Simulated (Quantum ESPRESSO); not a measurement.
**NdTe under changes of volume**

One of the cells (30.080 Å³/atom); the others are scaled copies at fixed shape and fractional positions:

```
CELL_PARAMETERS angstrom
0.00000 3.10999 3.10999
3.10999 0.00000 3.10999
3.10999 3.10999 0.00000
ATOMIC_POSITIONS crystal
Nd 0.00000 0.00000 0.00000
Te 0.50000 0.50000 0.50000
```

* Program: Quantum ESPRESSO 7.5
* Functional: PBE
* Potentials or basis: SSSP 1.3 efficiency PBE
* Cutoff: 748 eV
* Density cutoff: 5987 eV
* k mesh: 7 × 7 × 7
* Occupations: fermi-dirac, width 0.05 eV
* Spin: collinear spin, ferromagnetic start
* Starting moments: [3.0, 0.0] μB

```csv
volume (Å³/atom),energy over the lowest point (meV/atom),pressure (GPa),moment (μB per cell)
28.852,?,?,?
29.466,48.99,6.4,3.71
30.080,27.62,5.0,3.71
30.694,11.47,3.7,3.72
31.308,0.00,2.6,3.72
```

What does the run at 28.852 Å³/atom give?

Energy over the lowest point 76.15 meV/atom; pressure 8.0 GPa; moment 3.70 μB per cell.

Worked out: A Birch-Murnaghan fit of order 2 (a polynomial in V^(-2/3)) to the other rows has no minimum within the range. It gives 76.06 meV/atom at 28.852 Å³/atom, against the run's 76.15, and -dE/dV = 7.9 GPa, against 8.0. A straight line through the other rows of the moment, of slope 0.00651 μB per Å³/atom, extrapolates to 3.71 μB, against the run's 3.70.

Energies are extrapolated to zero smearing.

Caveats: the magnetic or orbital state may not be the lowest; without U or exact exchange the f levels are misplaced, which can shift volumes.

Time and hardware: 5 timed runs behind this (PBE single point; inputs of 2 atoms) took 2.8 to 3.5 min of wall time each (median 2.9 min), on one thread of Arm Neoverse V1. Launch command: `OMP_NUM_THREADS=1 pw.x -in pw.in > pw.out`. The hosts were shared, so the times are rough.
